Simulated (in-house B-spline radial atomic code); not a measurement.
# Sg⁺: ionisation energy by several methods

Wanted: one ionisation energy, Sg⁺ to configuration [Rn] 5f14 6d3 7s1, up the ladder of functionals.

Program: in-house B-spline radial atomic code version 1. Level of theory: non-relativistic, several functionals, spin-polarised; spherical all-electron atom at the radial basis limit. These are calculated values, not measurements, unless marked.

### 1 Starting point

| Quantity | Value |
| --- | --- |
| element | seaborgium (Z = 106) |
| charge | +1 |
| electrons | 105 |
| configuration | [Rn] 5f14 6d3 7s2 |
| nucleus | point |

Outer shells as boxes (Hund's rule):

[Rn] 5f14 6d3 7s2
```
[Rn] core
5f [↑↓][↑↓][↑↓][↑↓][↑↓][↑↓][↑↓]
6d [↑ ][↑ ][↑ ][  ][  ]
7s [↑↓]
```

Where spins are not typed, each open shell is filled with up spins first.

### 2 AM05

The run's settings:

```ini
Z = 106
electrons = 105.0
configuration = [Rn] 5f14 6d3 7s2
hamiltonian = nr
method = am05
spin_polarised = True
```

The program writes no log. Results of the run, from its result record (rounded, main fields):

```text
{
  "status": "converged",
  "scf [iteration, energy, orbital gradient]": [
    [1, -35911.996494, 1.25],
    [2, -35910.7782941, 0.479],
    [3, -35917.6651885, 0.0728],
    [4, -35917.7654044, 0.0174],
    [5, -35917.7647873, 0.0125],
    [6, -35917.770461, 0.00505],
    [7, -35917.7710719, 0.000263],
    [8, -35917.7710723, 6.71e-05],
    [9, -35917.7710725, 1.35e-05],
    [10, -35917.7710725, 6.62e-07]
  ],
  "energy [hartree]": {"total": -35917.7710725, "kinetic": 35909.7102796, "nuclear": -85184.6952156, "coulomb": 13894.9337054, "xc": -537.719841779},
  "orbitals [hartree, bohr; first row names the columns]": [
    ["name", "occ", "eps", "<r>", "<r^2>", "<1/r>", "r_max", "density_at_nucleus", "spin_orbit_zeta"],
    ["1s up", 1.0, -4952.3392, 0.014256, 0.00027142, 105.4, 0.0094712, 374830.0, "-"],
    ["1s down", 1.0, -4952.3392, 0.014256, 0.00027142, 105.4, 0.0094712, 374830.0, "-"],
    ["2s up", 1.0, -884.35995, 0.05935, 0.0041232, 25.147, 0.051046, 42621.0, "-"],
    ["2s down", 1.0, -884.35673, 0.05935, 0.0041232, 25.147, 0.051046, 42621.0, "-"],
    ["2p up", 3.0, -859.82216, 0.049959, 0.0030153, 25.204, 0.039426, "-", 120.99],
    ["2p down", 3.0, -859.81954, 0.049959, 0.0030153, 25.204, 0.039426, "-", 120.99],
    ["3s up", 1.0, -233.74698, 0.14618, 0.024316, 10.028, 0.13677, 10123.0, "-"],
    ["3s down", 1.0, -233.7456, 0.14618, 0.024315, 10.028, 0.13677, 10123.0, "-"],
    ["3p up", 3.0, -221.33008, 0.13812, 0.022022, 10.004, 0.12774, "-", 28.159],
    ["3p down", 3.0, -221.3288, 0.13812, 0.022022, 10.004, 0.12774, "-", 28.159],
    ["3d up", 5.0, -198.08176, 0.11898, 0.016437, 9.9738, 0.09891, "-", 4.8253],
    ["3d down", 5.0, -198.07979, 0.11898, 0.016437, 9.9738, 0.09891, "-", 4.8252],
    ["4s up", 1.0, -63.75604, 0.3044, 0.10408, 4.6703, 0.29294, 2880.9, "-"],
    ["4s down", 1.0, -63.753862, 0.3044, 0.10407, 4.6703, 0.29294, 2881.0, "-"],
    ["4p up", 3.0, -57.732527, 0.30168, 0.10294, 4.6041, 0.28849, "-", 7.7777],
    ["4p down", 3.0, -57.730233, 0.30168, 0.10293, 4.6041, 0.28849, "-", 7.7777],
    ["4d up", 5.0, -46.412098, 0.29349, 0.09866, 4.4758, 0.27438, "-", 1.2399],
    ["4d down", 5.0, -46.409452, 0.29349, 0.098657, 4.4759, 0.27439, "-", 1.2399],
    ["5s up", 1.0, -14.808546, 0.60452, 0.40791, 2.2675, 0.58018, 816.68, "-"],
    ["5s down", 1.0, -14.80413, 0.60452, 0.4079, 2.2674, 0.5802, 816.52, "-"],
    ["5p up", 3.0, -12.258883, 0.62205, 0.43376, 2.182, 0.59121, "-", 2.092],
    ["5p down", 3.0, -12.254455, 0.62202, 0.43369, 2.182, 0.59125, "-", 2.0917],
    ["4f up", 7.0, -30.490023, 0.27275, 0.08573, 4.2869, 0.22635, "-", 0.28608],
    ["4f down", 7.0, -30.487565, 0.27275, 0.085725, 4.287, 0.22635, "-", 0.28609],
    ["5d up", 5.0, -7.6691853, 0.66677, 0.50363, 1.9938, 0.61625, "-", 0.29006],
    ["5d down", 5.0, -7.6641602, 0.66653, 0.50318, 1.9942, 0.61628, "-", 0.29014],
    ["6s up", 1.0, -2.4502227, 1.3304, 1.9727, 0.97233, 1.2166, 156.59, "-"],
    ["6s down", 1.0, -2.401941, 1.322, 1.9478, 0.97992, 1.2118, 159.8, "-"],
    ["6p up", 3.0, -1.6923566, 1.4686, 2.4179, 0.8742, 1.3123, "-", 0.34006],
    ["6p down", 3.0, -1.6347798, 1.4581, 2.3851, 0.88239, 1.3048, "-", 0.34894],
    ["5f up", 7.0, -1.9995344, 0.81696, 0.78463, 1.5932, 0.68085, "-", 0.043862],
    ["5f down", 7.0, -1.9881892, 0.81342, 0.77644, 1.5982, 0.68057, "-", 0.044125],
    ["6d up", 3.0, -0.58112535, 2.0079, 4.641, 0.63293, 1.6492, "-", 0.026261],
    ["7s up", 1.0, -0.41441321, 3.3326, 12.413, 0.37368, 2.9675, 21.204, "-"],
    ["7s down", 1.0, -0.38303456, 3.4851, 13.561, 0.35344, 3.0947, 17.767, "-"]
  ],
  "sum_r [bohr^k]": {"-1": 803.6292, "1": 59.22433, "2": 80.99097},
  "density_at_nucleus [bohr^-3]": 862901.8,
  "spin_density_at_nucleus [bohr^-3]": 0.204755,
  "mass_velocity [hartree]": -10976.04,
  "darwin [hartree]": 7650.992,
  "radius_at_0.001 [bohr]": 4.793,
  "radius_enclosing [bohr]": {"0.5": 0.3235, "0.9": 1.295, "0.99": 3.402},
  "slater [hartree]": {
    "F0(6d up,6d up)": 0.45044,
    "F2(6d up,6d up)": 0.23952,
    "F4(6d up,6d up)": 0.15976,
    "F0(6d up,7s up)": 0.31751,
    "G2(6d up,7s up)": 0.069165,
    "F0(6d up,7s down)": 0.30614,
    "F0(7s up,7s up)": 0.27024,
    "F0(7s up,7s down)": 0.26417,
    "F0(7s down,7s down)": 0.2586
  },
  "ionisation_energy [hartree]": 0.483023675
}
```

Wall time 0.38 s (1 thread, shared host).

The run also solves the next ion with the same method; the record keeps the difference, ionisation_energy. radius_at_0.001 is where the density falls to 0.001 electrons per bohr³.

Radial density 4πr²n(r) and radial functions P(r) = rR(r):

```csv
r (bohr),4πr²n,6d up,7s down
0.00157,19.16,0.0000,0.0198
0.00252,40.39,0.0001,0.0285
0.00404,75.36,0.0004,0.0381
0.00647,116.6,0.0014,0.0445
0.0104,138.4,0.0052,0.0384
0.0166,130.2,0.0172,0.0082
0.0266,153.4,0.0496,-0.0447
0.0426,202.2,0.1152,-0.0701
0.0683,177.9,0.1802,0.0087
0.109,203.8,0.1010,0.0998
0.175,146.9,-0.1766,-0.0425
0.281,146.9,-0.1638,-0.1041
0.450,59.43,0.3054,0.1772
0.721,53.37,0.1615,-0.0463
1.16,18.30,-0.5728,-0.2851
1.85,6.087,-0.7755,0.2249
2.97,1.497,-0.4157,0.6267
4.75,0.3024,-0.0948,0.3863
7.61,0.007764,-0.0064,0.0682
12.2,7.782e-06,-0.0001,0.0023
```

On the record's full grid the radial density has clear maxima near r = 0.010, 0.043, 0.11, 0.22, 0.57 bohr.

### 3 SCAN

The settings differ from step 2 so:

```diff
@@ -4,3 +4,3 @@
 hamiltonian = nr
-method = am05
+method = scan,scan
 spin_polarised = True
```

Main fields:

```text
{
  "status": "converged",
  "scf [iteration, energy, orbital gradient]": [
    [1, -35931.1437936, 0.52],
    [2, -35931.1784947, 0.00643],
    [3, -35931.1785947, 0.00281],
    [4, -35931.1786071, 0.00137],
    [5, -35931.1786117, 0.000129],
    [6, -35931.178612, 5.63e-05],
    [7, -35931.1786121, 2.3e-05],
    [8, -35931.1786121, 8.59e-06],
    [9, -35931.1786121, 1.88e-06],
    [10, -35931.1786121, 7.12e-07]
  ],
  "energy [hartree]": {"total": -35931.1786121, "kinetic": 35924.9645521, "nuclear": -85199.4053421, "coulomb": 13894.5023198, "xc": -551.240141883},
  "orbitals [hartree, bohr; first row names the columns]": [
    ["name", "occ", "eps", "<r>"],
    ["1s up", 1.0, -4958.9119, 0.014252],
    ["1s down", 1.0, -4958.9116, 0.014252],
    ["2s up", 1.0, -886.40971, 0.059308],
    ["2s down", 1.0, -886.40876, 0.059308],
    ["2p up", 3.0, -861.53301, 0.049943],
    ["2p down", 3.0, -861.53127, 0.049943],
    ["3s up", 1.0, -234.83243, 0.14603],
    ["3s down", 1.0, -234.83258, 0.14603],
    ["3p up", 3.0, -222.17763, 0.13808],
    ["3p down", 3.0, -222.17788, 0.13808],
    ["3d up", 5.0, -198.56419, 0.11905],
    ["3d down", 5.0, -198.56368, 0.11905],
    ["4s up", 1.0, -64.438233, 0.30356],
    ["4s down", 1.0, -64.436744, 0.30355],
    ["4p up", 3.0, -58.26715, 0.30114],
    ["4p down", 3.0, -58.265186, 0.30114],
    ["4d up", 5.0, -46.736078, 0.29337],
    ["4d down", 5.0, -46.733181, 0.29337],
    ["5s up", 1.0, -15.121423, 0.6041],
    ["5s down", 1.0, -15.115487, 0.60408],
    ["5p up", 3.0, -12.49953, 0.62188],
    ["5p down", 3.0, -12.49342, 0.62176],
    ["4f up", 7.0, -30.651039, 0.27281],
    ["4f down", 7.0, -30.648055, 0.2728],
    ["5d up", 5.0, -7.801045, 0.66685],
    ["5d down", 5.0, -7.7934386, 0.66636],
    ["6s up", 1.0, -2.4893484, 1.333],
    ["6s down", 1.0, -2.4192758, 1.3255],
    ["6p up", 3.0, -1.7178186, 1.4738],
    ["6p down", 3.0, -1.6435886, 1.4634],
    ["5f up", 7.0, -2.029957, 0.81639],
    ["5f down", 7.0, -2.0145136, 0.81248],
    ["6d up", 3.0, -0.589533, 2.0199],
    ["7s up", 1.0, -0.43091505, 3.2717],
    ["7s down", 1.0, -0.39092021, 3.5053]
  ],
  "sum_r [bohr^k]": {"-1": 803.768, "1": 59.23886, "2": 80.96776},
  "ionisation_energy [hartree]": 0.476546866
}
```

Run time: 0.65 s. Hardware: 1 thread, shared host.

Meta-GGA runs start from a PBE run whose iterations are not counted.

### 4 M06-L

The run's settings:

```ini
Z = 106
electrons = 105.0
configuration = [Rn] 5f14 6d3 7s2
hamiltonian = nr
method = m06l
spin_polarised = True
```

Main fields:

```text
{
  "status": "converged",
  "scf [iteration, energy, orbital gradient]": [
    [1, -35929.790793, 0.433],
    [2, -35929.8392728, 0.00691],
    [3, -35929.8399872, 0.00274],
    [4, -35929.840051, 0.00139],
    [5, -35929.8400777, 0.000607],
    [6, -35929.840083, 0.000304],
    [7, -35929.8400844, 0.00015],
    [8, -35929.8400852, 3.85e-05],
    [9, -35929.8400852, 8.38e-06],
    [10, -35929.8400852, 1.87e-06],
    [11, -35929.8400852, 2.84e-07]
  ],
  "energy [hartree]": {"total": -35929.8400852, "kinetic": 35923.2298255, "nuclear": -85199.6590697, "coulomb": 13896.5781358, "xc": -549.988976912},
  "orbitals [hartree, bohr; first row names the columns]": [
    ["name", "occ", "eps", "<r>"],
    ["1s up", 1.0, -4958.5628, 0.014253],
    ["1s down", 1.0, -4958.5627, 0.014253],
    ["2s up", 1.0, -887.11014, 0.059321],
    ["2s down", 1.0, -887.10461, 0.059321],
    ["2p up", 3.0, -861.87205, 0.049966],
    ["2p down", 3.0, -861.86811, 0.049966],
    ["3s up", 1.0, -235.09846, 0.14601],
    ["3s down", 1.0, -235.09782, 0.14601],
    ["3p up", 3.0, -222.40951, 0.13807],
    ["3p down", 3.0, -222.40882, 0.13807],
    ["3d up", 5.0, -198.85379, 0.11903],
    ["3d down", 5.0, -198.85114, 0.11903],
    ["4s up", 1.0, -64.517299, 0.30328],
    ["4s down", 1.0, -64.516069, 0.30327],
    ["4p up", 3.0, -58.334089, 0.3009],
    ["4p down", 3.0, -58.332202, 0.30089],
    ["4d up", 5.0, -46.801464, 0.29315],
    ["4d down", 5.0, -46.798226, 0.29315],
    ["5s up", 1.0, -15.174723, 0.60431],
    ["5s down", 1.0, -15.170717, 0.60453],
    ["5p up", 3.0, -12.544735, 0.62201],
    ["5p down", 3.0, -12.541373, 0.62221],
    ["4f up", 7.0, -30.688324, 0.27269],
    ["4f down", 7.0, -30.685055, 0.27268],
    ["5d up", 5.0, -7.833764, 0.66648],
    ["5d down", 5.0, -7.8308119, 0.66647],
    ["6s up", 1.0, -2.4750863, 1.3378],
    ["6s down", 1.0, -2.4107632, 1.3282],
    ["6p up", 3.0, -1.70541, 1.4762],
    ["6p down", 3.0, -1.6298203, 1.468],
    ["5f up", 7.0, -2.0350509, 0.81406],
    ["5f down", 7.0, -2.0245011, 0.8097],
    ["6d up", 3.0, -0.57354901, 2.0178],
    ["7s up", 1.0, -0.41035231, 3.3401],
    ["7s down", 1.0, -0.38464397, 3.4696]
  ],
  "sum_r [bohr^k]": {"-1": 803.7704, "1": 59.25292, "2": 81.05877},
  "ionisation_energy [hartree]": 0.498814708
}
```

Wall time 0.71 s (1 thread, shared host).

(Continued in part 2 of 2.)
